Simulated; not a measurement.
# MnBr2: one candidate structure, part 2 of 2

Aim: relax MnBr2 from this start, structure reported for this formula (P-3m1, No. 164), and see where it ends.

DFT PBE, scalar-relativistic, plane waves, PAW.

## Step 4: Relaxation repeated

The COD entry's cell or inner coordinates are ideal or old and differ from later refinements, so a difference from it is no clean test against experiment.

Input file input.yaml:

```yaml
crystal:
  lattice:
    - [3.888143278, 0.0, 0.0]
    - [-1.944071639, 3.3672308523, 0.0]
    - [0.0, 0.0, 7.2512642373]
  atoms:
    - { symbol: Mn, position: [0.0, 0.0, 0.0], spin: 4.88 }
    - { symbol: Br, position: [0.3333333333, 0.6666666667, 0.2079873445], spin: 0.12 }
    - { symbol: Br, position: [0.6666666667, 0.3333333333, 0.7920126555], spin: 0.12 }
basis:
  ecutwfc: 420
kpoints:
  mp_grid: { grid: [12, 12, 4] }
hamiltonian:
  xc: pbe
scf:
  occupations: { method: gaussian, width: 0.02 }
output:
  forces: true
  stress: true
  eigenvalues: true
  populations: true
magnetization:
  spin_polarized: true
relax:
  adjacent_minimum: "off"
  f_tol: 0.01
  max_steps: 80
  cell: { stress_tol: 0.05 }
```

Started as:

```console
$ dft run input.yaml --threads 1 --pin off --max-ram 2560MiB --backend cpu --events-out ev --progress --plain --runs-dir out
```

Standard output, cut to the lines that bear on the results:

```text
Warning: RAYON_NUM_THREADS=1 ignored (pool sized by the plan → 1); use --threads N
[...]
Pseudopotentials: kind: paw
Pseudopotential: Mn, paw, valence charge 15, recommended cutoff 420 eV (normal), Mn.paw
Pseudopotential: Br, paw, valence charge 7, recommended cutoff 420 eV (normal), Br.paw
Functional definition: PBE
[...]
Crystal: 3 atoms, lattice volume = 94.936 Å³
Basis set: ecut = 420 eV, 1885 PW (Γ), exchange–correlation on 54×54×100 points (8 copies of the dense FFT grid, shifted against one another)
Bands: 22, of which v1, the nominal top of the filled ones, is band 15 counted from 1 (14 counted from 0)
Symmetry: 12 space group operations
Space group: P-3m1 (ITA 164), of the structure as read, at distance tolerance 4.6e-5 Å
Magnetic group: BNS 164.85 (UNI 1315), of the structure as read, at distance tolerance 4.6e-5 Å
k-points: 69 of 576
[...]
Starting moments: Σ|m| = 5.12 μB on 3 of 3 sites
[...]
       -0.010571       0.000000       0.000000
       -0.000000      -0.010571       0.000000
        0.000000       0.000000      -0.000143
  P = ⅓ Tr σ = -0.0071 GPa (-0.071 kbar)
--- Band table (eV; the first three rows and the last of 138) ---
[... band rows left out ...]
[...]
--- Relaxed structure (1 steps of the walk, 1 accepted, 1 SCFs on fresh bases) ---
  F+E_penalty+E_count = -9467.58128875 eV   max|allowed force component| = 8.233e-4 eV/Å   (the final SCF, on the basis selected at the relaxed cell)
  cell:  # Å, volume = 94.9356 Å³
    - [3.888143277999018, 0.0, 0.0]
    - [-1.944071638999509, 3.3672308523008505, 0.0]
    - [0.0, 0.0, 7.2512642373]
  atoms:
    - { symbol: Mn, position: [0.0, 0.0, 0.0] }
    - { symbol: Br, position: [0.3333333333333333, 0.6666666666666666, 0.2079873445] }
    - { symbol: Br, position: [0.6666666666666666, 0.3333333333333333, 0.7920126555] }
--- Löwdin populations: 3 sites ---
  site symbol       q [e]    m [muB]
     0     Mn     13.9484     4.6462
     1     Br      7.4477     0.1625
     2     Br      7.4477     0.1625
  spilling = 0.005389 (of n_electrons = 29.000000)
```

It took 41 s on 1 thread of Arm Neoverse V2, shared host; peak memory 0.51 GiB.

Step by step:

| step | E - E(step 1) (eV/cell) | largest force component (eV/Å) | pressure (GPa) | volume (Å³) |
| --- | --- | --- | --- | --- |
| 1 | 0.0000 | 0.0008 | -0.01 | 94.94 |
| 2 | 0.0000 | 0.0008 | -0.01 | 94.94 |

Step 1 is the start. Step 2 repeats the geometry before it on a plane-wave basis chosen anew for that cell, so its energy need not be comparable with the rows above.

|  | before | after | change |
| --- | --- | --- | --- |
| a (Å) | 3.888 | 3.888 | 0.0 % |
| b (Å) | 3.888 | 3.888 | 0.0 % |
| c (Å) | 7.251 | 7.251 | 0.0 % |
| volume (Å³/atom) | 31.65 | 31.65 | 0.0 % |
| shortest distance (Å) | 2.704 | 2.704 | 0.0 % |
| space group (0.01 Å) | P-3m1 | P-3m1 | same |

The run keeps the 12 symmetry operations of the start, so it could not have lowered the symmetry.

Site by site:

```
atom  moment in the atom's sphere (μB)  Löwdin electrons
 Mn1                              4.44             13.95
 Br2                              0.11              7.45
 Br3                              0.11              7.45
```

The Löwdin counts miss 0.16 of the 29 electrons, which the atomic orbitals do not span, so they are no charges.

## Step 5: Results

What follows sums up all 2 parts. Changes of volume or cell count from the first structure of part 1.

Formation energies count from the elements, computed with the same settings in runs not shown here.

```
                          quantity                                                                       value
                              cell  a = 3.888 Å, b = 3.888 Å, c = 7.251 Å, α = 90.00°, β = 90.00°, γ = 120.00°
                       space group                                                             P-3m1 (No. 164)
                            volume                                                               31.65 Å³/atom
                   gap on the mesh                                                                     1.59 eV
formation energy from the elements                                                              -0.786 eV/atom
                    largest moment                                                                     4.44 μB
```

What this shows: The space group stayed P-3m1, and from the first guess the volume went from 26.08 to 31.65 Å³/atom. With -0.79 eV/atom it lies under the elements, which doesn't yet make it stable against other compounds of them. Layers here are held mostly by dispersion, which this level lacks, so their spacing and the stiffness across them are unreliable there.

The gaps are Kohn-Sham values of a semilocal functional, not quasiparticle or optical gaps. Such gaps usually fall short of the measured ones.
